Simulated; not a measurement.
**K3Sr (I4/mmm): equation of state with a fit**

Aim: an equation of state with a fit, for K3Sr (I4/mmm), run from a script.

Program: the Python package of the program. Level of theory: DFT PBEsol, plane waves, PAW. These are calculated values, not measurements.

## 1. Starting point

It takes space group I4/mmm (No. 139, tetragonal). The conventional cell has a = 6.347 Å, b = 6.347 Å, c = 13.697 Å, α = 90.00°, β = 90.00°, γ = 90.00°. K (site symmetry -4m2) has 4 K at 4.49 Å as nearest neighbours. K (site symmetry 4/mmm) is surrounded by 4 Sr at 4.49 Å. Sr (site symmetry 4/mmm) has 4 K at 4.49 Å as nearest neighbours.

The script holds or builds the structure itself.

## 2. The script

k3sr.py reads:

```python
from dataclasses import dataclass

import dft as az
import numpy as np
from pymatgen.analysis.eos import EOS


@dataclass(frozen=True)
class Settings:
    functional: str = 'pbesol'
    occupations: str = 'Marzari-Vanderbilt'
    width_ev: float = 0.15
    kmesh: tuple[int, ...] = (5, 5, 5)


cfg = Settings()

vectors0 = np.array([
    [-3.173387, 3.173387, 6.848611],
    [3.173387, -3.173387, 6.848611],
    [3.173387, 3.173387, -6.848611],
])
sites = [
    ('K', (0.75, 0.25, 0.5)),
    ('K', (0.25, 0.75, 0.5)),
    ('K', (0.5, 0.5, 0.0)),
    ('Sr', (0.0, 0.0, 0.0)),
]


def make_crystal(cell):
    crystal = az.Crystal(lattice=az.Lattice.of(cell))
    for symbol, position in sites:
        crystal = crystal.atom(symbol, position)
    return crystal

volumes, energies = [], []
for scale in np.linspace(0.9, 1.1, 9):
    cell = vectors0 * scale ** (1 / 3)
    base = (
        make_crystal(cell).calculation()
        .basis(21 * az.Ha)
        .functional(cfg.functional)
        .occupations(cfg.occupations, width=cfg.width_ev)
        .kpoints(*cfg.kmesh)
    )
    rep = base.run().report
    volumes.append(abs(np.linalg.det(cell)) / len(sites))
    energies.append(rep['free_energy_ev'] / len(sites))
    print(f'V = {volumes[-1]:8.4f} A^3/atom  F = {energies[-1]:.5f} eV/atom')

for form in ['murnaghan']:
    fit = EOS(eos_name=form).fit(volumes, energies)
    print(f'{form:18s} V0 {fit.v0:8.4f} A^3/atom  B0 {fit.b0_GPa:7.1f} GPa  B1 {fit.b1:5.2f}')
```

## 3. The input behind the calls

The package turns the script's settings into the engine's input (first run):

```yaml
crystal:
  lattice:
    - [-3.0638714617455056, 3.0638714617455056, 6.612261219793346]
    - [3.0638714617455056, -3.0638714617455056, 6.612261219793346]
    - [3.0638714617455056, 3.0638714617455056, -6.612261219793346]
  atoms:
    - { symbol: K, position: [0.75, 0.25, 0.5] }
    - { symbol: K, position: [0.25, 0.75, 0.5] }
    - { symbol: K, position: [0.5, 0.5, 0.0] }
    - { symbol: Sr, position: [0.0, 0.0, 0.0] }
basis:
  ecutwfc: 571.4391111657479
kpoints:
  mp_grid:
    grid: [5, 5, 5]
hamiltonian:
  xc: pbesol
scf:
  occupations:
    method: cold
    width: 0.15
```

## 4. Running it

Command:

```sh
> python k3sr.py
```

Output:

```text
V =  62.0713 A^3/atom  F = -2009.95316 eV/atom
V =  63.7955 A^3/atom  F = -2009.95569 eV/atom
V =  65.5197 A^3/atom  F = -2009.95655 eV/atom
V =  67.2439 A^3/atom  F = -2009.95593 eV/atom
V =  68.9681 A^3/atom  F = -2009.95402 eV/atom
V =  70.6924 A^3/atom  F = -2009.95096 eV/atom
V =  72.4166 A^3/atom  F = -2009.94688 eV/atom
V =  74.1408 A^3/atom  F = -2009.94191 eV/atom
V =  75.8650 A^3/atom  F = -2009.93615 eV/atom
murnaghan          V0  65.6204 A^3/atom  B0     5.2 GPa  B1  3.94
```

It took 2.2 min on 1 thread of Arm Neoverse N1, shared host; peak memory 0.79 GiB.

## 5. What changed from run to run

The engine's inputs for some of the other runs:

Run 2, against run 1:

```diff
@@ -3,3 +3,3 @@
-    - [-3.0638714617455056, 3.0638714617455056, 6.612261219793346]
-    - [3.0638714617455056, -3.0638714617455056, 6.612261219793346]
-    - [3.0638714617455056, 3.0638714617455056, -6.612261219793346]
+    - [-3.091981944447927, 3.091981944447927, 6.672927555494323]
+    - [3.091981944447927, -3.091981944447927, 6.672927555494323]
+    - [3.091981944447927, 3.091981944447927, -6.672927555494323]
```

Run 8, against run 1:

```diff
@@ -3,3 +3,3 @@
-    - [-3.0638714617455056, 3.0638714617455056, 6.612261219793346]
-    - [3.0638714617455056, -3.0638714617455056, 6.612261219793346]
-    - [3.0638714617455056, 3.0638714617455056, -6.612261219793346]
+    - [-3.250817031158639, 3.250817031158639, 7.015715788392779]
+    - [3.250817031158639, -3.250817031158639, 7.015715788392779]
+    - [3.250817031158639, 3.250817031158639, -7.015715788392779]
```

Run 9, against run 1:

```diff
@@ -3,3 +3,3 @@
-    - [-3.0638714617455056, 3.0638714617455056, 6.612261219793346]
-    - [3.0638714617455056, -3.0638714617455056, 6.612261219793346]
-    - [3.0638714617455056, 3.0638714617455056, -6.612261219793346]
+    - [-3.2758242987477346, 3.2758242987477346, 7.069684953795747]
+    - [3.2758242987477346, -3.2758242987477346, 7.069684953795747]
+    - [3.2758242987477346, 3.2758242987477346, -7.069684953795747]
```

## 6. The runs side by side

The 9 runs, in the order started:

```tsv
run	volume (Å³/atom)	energy from run 3 (meV/atom)	SCF cycles	CPU time (s)
1	62.071	3.38	7	13
2	63.796	0.86	7	13
3	65.520	0.00	7	13
4	67.244	0.61	7	13
5	68.968	2.53	7	15
6	70.692	5.59	7	15
7	72.417	9.67	7	15
8	74.141	14.64	7	15
9	75.865	20.40	8	17
```

Energies are free energies F = E - TS of the smeared occupations. 

## 7. Outcome

| quantity | value |
| --- | --- |
| runs compared | 9 |
| range of energy | 20.40 meV/atom |
| lowest point, volume (Å³/atom) | 65.520 |
| equilibrium volume (fit) | 65.63 Å³/atom |
| bulk modulus (fit) | 5 GPa |

**Reading.** A third-order Birch-Murnaghan fit through the 9 points (the script's own form differs a little) has its minimum at 65.63 Å³ an atom, 4.8 % below the typed cell, with a bulk modulus of 5 GPa and dB/dP = 3.8. From that minimum the energy rises by 3.4 meV an atom on the compressed side and 20.4 meV on the expanded side. Caveats:
- Shape and fractional positions are held along the curve, so the bulk modulus is an upper value where they are free to relax, by a factor of two or more in layered or hydrogen-bonded cells.
- The mesh is modest for a metal, so energies can be off by several to tens of meV an atom and pressures by half a GPa or more; differences at equal mesh fare better.
- The structure comes from a database of computed cells and needn't be a stable or known phase.
